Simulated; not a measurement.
# As2H2 (quintet): correlated methods under varied settings

What do other methods and options give for As2H2 (quintet) at this geometry, and how long do they take?

Method: the settings change from run to run; program: unnamed code, Gaussian basis.

31 further runs of the same task are left out: 13 that didn't finish, 18 set aside as unsound or not needed.

## 1. The system

The geometry is a PBE0/def2-TZVP stationary point (not a proven minimum) of the parent state, kept for this charge and spin. No spin-orbit coupling is included. The filled d shell of As may be among the frozen orbitals whatever the setting's name suggests; the logs give the count.

4 atoms, charge 0, spin multiplicity 5.

Atoms are counted from 1 here; the program's logs count them from 0.

Bond lengths: As1–As2 2.420 Å, As1–H3 1.525 Å, As1–H4 1.525 Å. Angles: As2–As1–H3 94.1°, As2–As1–H4 94.1°, H3–As1–H4 92.3°.

As a file:

```xyz
4
As2H2
As   -0.04669    0.00000    1.19149
As    0.01976    0.00000   -1.22724
H     1.00108   -1.09961    1.32865
H     1.00108    1.09961    1.32865
```

## 2. BCCD on ROHF/6-31G

in.yaml reads:

```yaml
crystal:
  periodic: [false, false, false]
  atoms:
    - {symbol: As, position_ang: [-0.046691, 0.000000, 1.191492]}
    - {symbol: As, position_ang: [0.019756, 0.000000, -1.227241]}
    - {symbol: H, position_ang: [1.001081, -1.099608, 1.328645]}
    - {symbol: H, position_ang: [1.001079, 1.099610, 1.328645]}
basis:
  gaussian: {orbitals: 6-31G, fitting: {mean_field: def2-universal-jkfit}}
magnetization: {spin_polarized: false, initial_magnetization: 4}
correlation: {method: bccd, electrons: outside_noble_gas}
scf: {lower_state_search: full}
```

Command:

```bash
$ dft run in.yaml --threads 1 --pin off --events-out ev --progress --plain --max-ram 2393MiB
```

The log of the run, cut to the lines that bear on the results:

```text
Functional definition: HF
  name "HF"
  cite "Fock, Z. Phys. 61, 126 (1930) doi:10.1007/BF01340294"
  parent pbe
[...]
568 factors; integrals over basis functions are off by at most 8.0e-2 eV
[...]
mean field -121599.63058936 eV, -4468.7040009689 hartree, gradient 1.8e-6 eV, S^2 6.000000; 7 other end points of the search recorded, 0 dependent functions left out
[...]
determinant -121599.63058936 eV, -4468.7040009689 hartree, with singles and doubles -121602.26517457 eV, -4468.8008201895 hartree
determinant -121597.60375519 eV, -4468.6295161872 hartree, with singles and doubles -121600.38382924 eV, -4468.7316820241 hartree
determinant -121597.12336823 eV, -4468.6118622921 hartree, with singles and doubles -121599.90243882 eV, -4468.7139912524 hartree
28 core orbitals not correlated: weight in the atoms' cores, before any rotation towards them, 0.999 or more for the frozen orbitals, at most 0.000 for the correlated occupied ones
reference -121599.63058936 eV, -4468.7040009689 hartree; 8, 4 occupied and 26, 30 virtual orbitals, 568 factors
second order -1.98701370 eV of doubles, -0.02766022 eV of singles
cycle   1  -2.64877987 eV  change   -2.7e-1 eV  update   1.3e-2
[...]
cycle   9  -2.65611830 eV  change   -2.3e-6 eV  update   6.3e-6
Total energy: -121602.28670766 eV, -4468.8016115161 hartree
```

It took 34 s on 1 thread of Intel Xeon at 2.50GHz, shared host.

From the report: correlation -2.6561 eV; largest double amplitude 0.05.

## 3. CCSD(T) on ROHF/cc-pVDZ

Changes to in.yaml since step 2:

```diff
@@ -8,5 +8,5 @@
 basis:
-  gaussian: {orbitals: 6-31G, fitting: {mean_field: def2-universal-jkfit}}
+  gaussian: {orbitals: cc-pVDZ}
 magnetization: {spin_polarized: false, initial_magnetization: 4}
-correlation: {method: bccd, electrons: outside_noble_gas}
-scf: {lower_state_search: full}
+correlation: {method: ccsd_t, electrons: outside_noble_gas, diis_vectors: 12}
+accuracy: high
```

Launched as before.

The log of the run, cut to the lines that bear on the results:

```text
Functional definition: HF
  name "HF"
  cite "Fock, Z. Phys. 61, 126 (1930) doi:10.1007/BF01340294"
  parent pbe
[...]
1333 factors; integrals over basis functions are off by at most 4.5e-9 eV
[...]
mean field -121617.20230789 eV, -4469.3497497145 hartree, gradient 3.9e-8 eV, S^2 6.000000; 2 other end points of the search recorded, 0 dependent functions left out
determinant -121617.20230789 eV, -4469.3497497145 hartree, with singles and doubles -121622.83237411 eV, -4469.5566508320 hartree
determinant -121615.57341653 eV, -4469.2898890612 hartree, with singles and doubles -121621.26568768 eV, -4469.4990761676 hartree
determinant -121614.49123560 eV, -4469.2501196455 hartree, with singles and doubles -121620.50891681 eV, -4469.4712653509 hartree
28 core orbitals not correlated: weight in the atoms' cores, before any rotation towards them, 1.000 or more for the frozen orbitals, at most 0.000 for the correlated occupied ones
reference -121617.20230789 eV, -4469.3497497145 hartree; 8, 4 occupied and 28, 32 virtual orbitals, 1333 factors
second order -4.62883135 eV of doubles, -0.04425498 eV of singles
cycle   1  -5.63007491 eV  change   -8.7e-6 eV  update   7.2e-4
[...]
cycle  20  -5.63010550 eV  change   1.4e-10 eV  update  6.5e-10
perturbative correction -0.13590303 eV, -0.0049943444 hartree
Total energy: -121622.96831643 eV, -4469.5616466199 hartree
```

Run time: 38 s. Hardware: 1 thread of Intel Xeon at 2.50GHz, shared host.

From the report: correlation -5.7660 eV; T1 0.015; largest double amplitude 0.05.

## 4. BCCD on ROHF/cc-pVDZ

Changes to in.yaml since step 3:

```diff
@@ -8,5 +8,5 @@
 basis:
-  gaussian: {orbitals: cc-pVDZ}
+  gaussian: {orbitals: cc-pVDZ, fitting: {mean_field: def2-universal-jkfit}}
 magnetization: {spin_polarized: false, initial_magnetization: 4}
-correlation: {method: ccsd_t, electrons: outside_noble_gas, diis_vectors: 12}
+correlation: {method: bccd, electrons: outside_noble_gas}
 accuracy: high
```

The command is unchanged.

The log of the run, cut to the lines that bear on the results:

```text
Functional definition: HF
  name "HF"
  cite "Fock, Z. Phys. 61, 126 (1930) doi:10.1007/BF01340294"
  parent pbe
[...]
568 factors; integrals over basis functions are off by at most 3.8e-1 eV
[...]
mean field -121617.19989552 eV, -4469.3496610614 hartree, gradient 1.1e-8 eV, S^2 6.000000; 2 other end points of the search recorded, 0 dependent functions left out
determinant -121617.19989552 eV, -4469.3496610614 hartree, with singles and doubles -121622.82820829 eV, -4469.5564977408 hartree
determinant -121615.57027078 eV, -4469.2897734569 hartree, with singles and doubles -121621.26090618 eV, -4469.4989004507 hartree
determinant -121614.48726485 eV, -4469.2499737232 hartree, with singles and doubles -121620.50397608 eV, -4469.4710837825 hartree
28 core orbitals not correlated: weight in the atoms' cores, before any rotation towards them, 1.000 or more for the frozen orbitals, at most 0.000 for the correlated occupied ones
reference -121617.19989552 eV, -4469.3496610614 hartree; 8, 4 occupied and 28, 32 virtual orbitals, 568 factors
second order -4.62381079 eV of doubles, -0.04426187 eV of singles
cycle   1  -5.62593742 eV  change    2.4e-3 eV  update   2.8e-3
[...]
cycle  22  -5.62491778 eV  change  -3.1e-10 eV  update   1.3e-9
Total energy: -121622.82481329 eV, -4469.5563729769 hartree
```

Run time: 26 s. Hardware: 1 thread of Intel Xeon at 2.50GHz, shared host.

From the report: correlation -5.6249 eV; largest double amplitude 0.05.

## 5. CASSCF(4,9)/cc-pVDZ

Changes to in.yaml since step 4:

```diff
@@ -8,5 +8,5 @@
 basis:
-  gaussian: {orbitals: cc-pVDZ, fitting: {mean_field: def2-universal-jkfit}}
+  gaussian: {orbitals: cc-pVDZ, point_charges: [{charge: 1.00, position_ang: [3.849, 0.048, -0.000]}]}
 magnetization: {spin_polarized: false, initial_magnetization: 4}
-correlation: {method: bccd, electrons: outside_noble_gas}
+correlation: {active_space: {window: {electrons: 4, orbitals: 9}, states: [{multiplicity: 5, weights: [1, 1, 1, 1]}]}}
 accuracy: high
```

The command is unchanged.

The log of the run:

```text
Functional definition: HF
  name "HF"
  cite "Fock, Z. Phys. 61, 126 (1930) doi:10.1007/BF01340294"
  parent pbe
  exchange = exact_x
  correlation = 0
1333 factors; integrals over basis functions are off by at most 4.5e-9 eV
mean field evaluation 1: about -121616.2318 eV, gradient 9.2e0 eV
mean field evaluation 2: about -121616.2498 eV, gradient 9.2e0 eV
mean field evaluation 4: about -121617.2380 eV, gradient 1.3e0 eV
mean field evaluation 8: about -121617.2569 eV, gradient 2.9e-3 eV
mean field -121617.25689469 eV, -4469.3517557423 hartree, gradient 3.9e-8 eV, S^2 6.000000; 0 other end points of the search recorded, 0 dependent functions left out
reference -121617.25689469 eV, -4469.3517557423 hartree; 36, 32 occupied and 28, 32 virtual orbitals, 1333 factors
state -121616.92079432 eV, -4469.3394042815 hartree
state -121615.75859295 eV, -4469.2966941691 hartree
state -121614.94589952 eV, -4469.2668282363 hartree
state -121610.46196176 eV, -4469.1020465630 hartree
Total energy: -121614.52181214 eV, -4469.2512433125 hartree
```

It took 41 s on 1 thread of Intel Xeon at 2.50GHz, shared host; peak memory 0.36 GiB.

From the report: 126 determinants; active occupations (of the averaged states) 1.00, 1.00, 0.75, 0.50, 0.50, 0.25, 0.00, 0.00, 0.00.

## 6. NEVPT2(10,8)/STO-3G

in.yaml reads:

```yaml
crystal:
  periodic: [false, false, false]
  atoms:
    - {symbol: As, position_ang: [-0.046691, 0.000000, 1.191492]}
    - {symbol: As, position_ang: [0.019756, 0.000000, -1.227241]}
    - {symbol: H, position_ang: [1.001081, -1.099608, 1.328645]}
    - {symbol: H, position_ang: [1.001079, 1.099610, 1.328645]}
basis:
  gaussian: {orbitals: STO-3G}
magnetization: {spin_polarized: false, initial_magnetization: 4}
correlation: {method: sc_nevpt2, electrons: outside_noble_gas, active_space: {window: {electrons: 10, orbitals: 8}}}
scf: {lower_state_search: full}
```

The command is unchanged.

The log of the run, cut to the lines that bear on the results:

```text
Functional definition: HF
  name "HF"
  cite "Fock, Z. Phys. 61, 126 (1930) doi:10.1007/BF01340294"
  parent pbe
[...]
381 factors; integrals over basis functions are off by at most 1.3e-5 eV
[...]
mean field -120261.57614691 eV, -4419.5314071747 hartree, gradient 2.6e-6 eV, S^2 6.000000; 5 other end points of the search recorded, 0 dependent functions left out
reference -120261.57614691 eV, -4419.5314071747 hartree; 36, 32 occupied and 2, 6 virtual orbitals, 381 factors
state -120262.20233157 eV, -4419.5544190365 hartree
state -120262.20233157 eV, -4419.5544190365 hartree; corrected -120262.57462707 eV, -4419.5681006438 hartree
Total energy: -120262.57462707 eV, -4419.5681006438 hartree
```

It took 15 s on 1 thread of Intel Xeon at 2.50GHz, shared host.

From the report: 448 determinants; active occupations 2.00, 1.99, 1.97, 1.00, 1.00, 1.00, 1.00, 0.04.

## 7. MRCISD+Q(10,8)/STO-3G

Changes to in.yaml since step 6:

```diff
@@ -10,3 +10,2 @@
 magnetization: {spin_polarized: false, initial_magnetization: 4}
-correlation: {method: sc_nevpt2, electrons: outside_noble_gas, active_space: {window: {electrons: 10, orbitals: 8}}}
-scf: {lower_state_search: full}
+correlation: {method: fic_mrcisd_q, electrons: valence, active_space: {window: {electrons: 10, orbitals: 8}}}
```

Launched as before.

The log of the run, cut to the lines that bear on the results:

```text
Functional definition: HF
  name "HF"
  cite "Fock, Z. Phys. 61, 126 (1930) doi:10.1007/BF01340294"
  parent pbe
[...]
381 factors; integrals over basis functions are off by at most 1.3e-5 eV
[...]
mean field -120261.57614691 eV, -4419.5314071747 hartree, gradient 2.6e-6 eV, S^2 6.000000; 0 other end points of the search recorded, 0 dependent functions left out
reference -120261.57614691 eV, -4419.5314071747 hartree; 36, 32 occupied and 2, 6 virtual orbitals, 381 factors
state -120262.20233157 eV, -4419.5544190365 hartree
contracted CI cycle   1: correlation 0.00000000 eV, 0.0000000000 hartree, residual 4.53e0 eV
contracted CI cycle   2: correlation -0.61164966 eV, -0.0224777104 hartree, residual 1.06e0 eV
contracted CI cycle   3: correlation -0.64465356 eV, -0.0236905814 hartree, residual 3.07e-1 eV
contracted CI cycle   4: correlation -0.64697955 eV, -0.0237760599 hartree, residual 9.57e-2 eV
contracted CI cycle   5: correlation -0.64718748 eV, -0.0237837012 hartree, residual 3.41e-2 eV
contracted CI cycle   6: correlation -0.64722253 eV, -0.0237849891 hartree, residual 1.85e-2 eV
contracted CI cycle   7: correlation -0.64723196 eV, -0.0237853358 hartree, residual 1.09e-2 eV
contracted CI cycle   8: correlation -0.64723452 eV, -0.0237854297 hartree, residual 4.24e-3 eV
contracted CI cycle   9: correlation -0.64723492 eV, -0.0237854445 hartree, residual 1.54e-3 eV
state -120262.20233157 eV, -4419.5544190365 hartree; corrected -120262.86435851 eV, -4419.5787480779 hartree
Total energy: -120262.86435851 eV, -4419.5787480779 hartree
```

Run time: 13 s. Hardware: 1 thread of Intel Xeon at 2.50GHz, shared host.

From the report: 448 determinants; active occupations 2.00, 1.99, 1.97, 1.00, 1.00, 1.00, 1.00, 0.04.

## 8. HF/cc-pVDZ

Changes to in.yaml since step 7:

```diff
@@ -8,4 +8,6 @@
 basis:
-  gaussian: {orbitals: STO-3G}
+  gaussian: {orbitals: cc-pVDZ}
 magnetization: {spin_polarized: false, initial_magnetization: 4}
-correlation: {method: fic_mrcisd_q, electrons: valence, active_space: {window: {electrons: 10, orbitals: 8}}}
+hamiltonian: {xc: hf}
+scf: {lower_state_search: off}
+output: {forces: true, orbitals: {seedname: orbitals}}
```

Launched as before.

The log of the run, cut to the lines that bear on the results:

```text
Functional definition: HF
  name "HF"
  cite "Fock, Z. Phys. 61, 126 (1930) doi:10.1007/BF01340294"
  parent pbe
[...]
744 factors; integrals over basis functions are off by at most 1.2e-3 eV
[...]
mean field -121617.20216064 eV, -4469.3497443031 hartree, gradient 2.8e-6 eV, S^2 6.000000; 0 other end points of the search recorded, 0 dependent functions left out
[...]
reference -121617.20216064 eV, -4469.3497443031 hartree; 36, 32 occupied and 28, 32 virtual orbitals, 744 factors
Total energy: -121617.20216064 eV, -4469.3497443031 hartree
Atom 0 at    -0.046691     0.000000     1.191492 Å, force     0.403351     0.000001     6.982544 eV/Å
Atom 1 at     0.019756     0.000000    -1.227241 Å, force     0.231369     0.000000    -6.796362 eV/Å
Atom 2 at     1.001081    -1.099608     1.328645 Å, force    -0.317360     0.107742    -0.093091 eV/Å
Atom 3 at     1.001079     1.099610     1.328645 Å, force    -0.317360    -0.107743    -0.093091 eV/Å
Dipole moment:     0.021088     0.000000     0.035617 e Å
Checks for a lower state left out: stability, starts, cluster_reference, orbital_swaps, neighbouring_geometries, increment
```

Run time: 6.5 s. Hardware: 1 thread of Intel Xeon at 2.50GHz, shared host.

## 9. BCCD on UHF/cc-pVDZ

Changes to in.yaml since step 8:

```diff
@@ -9,5 +9,5 @@
   gaussian: {orbitals: cc-pVDZ}
-magnetization: {spin_polarized: false, initial_magnetization: 4}
-hamiltonian: {xc: hf}
+magnetization: {spin_polarized: true, initial_magnetization: 4}
+correlation: {method: bccd, electrons: outside_noble_gas}
 scf: {lower_state_search: off}
-output: {forces: true, orbitals: {seedname: orbitals}}
+output: {forces: true}
```

Launched as before.

The log of the run, cut to the lines that bear on the results:

```text
Functional definition: HF
  name "HF"
  cite "Fock, Z. Phys. 61, 126 (1930) doi:10.1007/BF01340294"
  parent pbe
[...]
744 factors; integrals over basis functions are off by at most 1.2e-3 eV
[...]
mean field -121617.29439548 eV, -4469.3531338710 hartree, gradient 3.0e-6 eV, S^2 6.008614; 0 other end points of the search recorded, 0 dependent functions left out
28 core orbitals not correlated: weight in the atoms' cores, before any rotation towards them, 1.000 or more for the frozen orbitals, at most 0.000 for the correlated occupied ones
reference -121617.29439548 eV, -4469.3531338710 hartree; 8, 4 occupied and 28, 32 virtual orbitals, 744 factors
second order -4.59816266 eV of doubles, -0.00000000 eV of singles
cycle   1  -5.31619633 eV  change   -7.2e-1 eV  update   6.5e-2
[...]
cycle  15  -5.55395438 eV  change   -5.6e-7 eV  update   8.3e-7
[...]
Total energy: -121622.84834986 eV, -4469.5572379299 hartree
Atom 0 at    -0.046691     0.000000     1.191492 Å, force    -0.016567     0.000000     6.397253 eV/Å
Atom 1 at     0.019756     0.000000    -1.227241 Å, force     0.163518     0.000000    -6.406849 eV/Å
Atom 2 at     1.001081    -1.099608     1.328645 Å, force    -0.073475    -0.038320     0.004798 eV/Å
Atom 3 at     1.001079     1.099610     1.328645 Å, force    -0.073475     0.038320     0.004798 eV/Å
Dipole moment:     0.022390     0.000000     0.060628 e Å
Checks for a lower state left out: starts, cluster_reference, orbital_swaps, neighbouring_geometries, increment
```

Wall time 19 s (1 thread of Intel Xeon at 2.50GHz, shared host).

From the report: ⟨S²⟩ of the determinant 6.009 (pure quintet: 6.00); correlation -5.5540 eV; largest double amplitude 0.05.

## 10. CCSD(T) on UHF/def2-SVP

Changes to in.yaml since step 9:

```diff
@@ -8,6 +8,6 @@
 basis:
-  gaussian: {orbitals: cc-pVDZ}
+  gaussian: {orbitals: def2-SVP}
 magnetization: {spin_polarized: true, initial_magnetization: 4}
-correlation: {method: bccd, electrons: outside_noble_gas}
-scf: {lower_state_search: off}
+hamiltonian: {pseudopotentials: {relativity: none}}
+correlation: {method: ccsd_t, electrons: outside_noble_gas, diis_vectors: 2}
 output: {forces: true}
```

Launched as before.

The log of the run, cut to the lines that bear on the results:

```text
Functional definition: HF
  name "HF"
  cite "Fock, Z. Phys. 61, 126 (1930) doi:10.1007/BF01340294"
  parent pbe
[...]
734 factors; integrals over basis functions are off by at most 1.1e-3 eV
[...]
mean field -121603.68988671 eV, -4468.8531773953 hartree, gradient 2.0e-6 eV, S^2 6.008911; 3 other end points of the search recorded, 0 dependent functions left out
determinant -121603.68988671 eV, -4468.8531773953 hartree, with singles and doubles -121609.33712802 eV, -4469.0607096853 hartree
determinant -121602.26428034 eV, -4468.8007873272 hartree, with singles and doubles -121607.81480478 eV, -4469.0047653384 hartree
determinant -121601.33133669 eV, -4468.7665022805 hartree, with singles and doubles -121607.11353055 eV, -4468.9789939857 hartree
determinant -121601.06826811 eV, -4468.7568346887 hartree, with singles and doubles -121606.93305177 eV, -4468.9723615127 hartree
28 core orbitals not correlated: weight in the atoms' cores, before any rotation towards them, 1.000 or more for the frozen orbitals, at most 0.000 for the correlated occupied ones
reference -121603.68988671 eV, -4468.8531773953 hartree; 8, 4 occupied and 38, 42 virtual orbitals, 734 factors
second order -4.68799943 eV of doubles, -0.00000000 eV of singles
cycle   1  -5.64726480 eV  change   -2.3e-5 eV  update   6.5e-4
[...]
cycle  14  -5.64730350 eV  change   -1.0e-7 eV  update   5.4e-7
perturbative correction -0.14936050 eV, -0.0054888972 hartree
[...]
Total energy: -121609.48655072 eV, -4469.0662008683 hartree
Atom 0 at    -0.046691     0.000000     1.191492 Å, force     0.032214     0.000000     6.453448 eV/Å
Atom 1 at     0.019756     0.000000    -1.227241 Å, force     0.180725     0.000000    -6.415216 eV/Å
Atom 2 at     1.001081    -1.099608     1.328645 Å, force    -0.106470    -0.004404    -0.019116 eV/Å
Atom 3 at     1.001079     1.099610     1.328645 Å, force    -0.106470     0.004404    -0.019116 eV/Å
Dipole moment:     0.029258     0.000000     0.061090 e Å
```

Run time: 45 s. Hardware: 1 thread of Intel Xeon at 2.50GHz, shared host.

From the report: ⟨S²⟩ of the determinant 6.009 (pure quintet: 6.00); correlation -5.7967 eV; T1 0.012; largest double amplitude 0.05.

## 11. The runs in one table

Where basis and cores are those of an earlier UCCSDT(Q)/cc-pVDZ run (-121623.0202 eV), and the state is the same kind, the miss against it is given.

| level | correlated | functions | energy (eV) | from UCCSDT(Q) (meV) | time |
| --- | --- | --- | --- | --- | --- |
| BCCD on ROHF/6-31G | outside noble gas | 62 | -121602.2867 |  | 34 s |
| CCSD(T) on ROHF/cc-pVDZ | outside noble gas | 64 | -121622.9683 | 51.9 | 38 s |
| BCCD on ROHF/cc-pVDZ | outside noble gas | 64 | -121622.8248 | 195.4 | 26 s |
| CASSCF(4,9)/cc-pVDZ (mean of several states, beside a point charge) |  | 64 | -121614.5218 |  | 41 s |
| NEVPT2(10,8)/STO-3G | outside noble gas | 38 | -120262.5746 |  | 15 s |
| MRCISD+Q(10,8)/STO-3G | valence | 38 | -120262.8644 |  | 13 s |
| HF/cc-pVDZ |  | 64 | -121617.2022 | 5818.0 | 6.5 s |
| BCCD on UHF/cc-pVDZ | outside noble gas | 64 | -121622.8483 | 171.8 | 19 s |
| CCSD(T) on UHF/def2-SVP | outside noble gas | 74 | -121609.4866 |  | 45 s |

## 12. Summary of results

| quantity | value |
| --- | --- |
| runs | 9 |
| quickest | HF/cc-pVDZ, 6.5 s |
| slowest | CCSD(T) on UHF/def2-SVP, 45 s |

Total energies in different bases, with other cores or another treatment of relativity can't be set against each other. CCSD(T) on UHF/def2-SVP took 7 times as long as HF/cc-pVDZ; the jobs differ in more than the method. Among the correlated runs with a miss given, it spans +52 to +195 meV. Hartree-Fock, CASSCF and CASCI lack dynamic correlation by design.
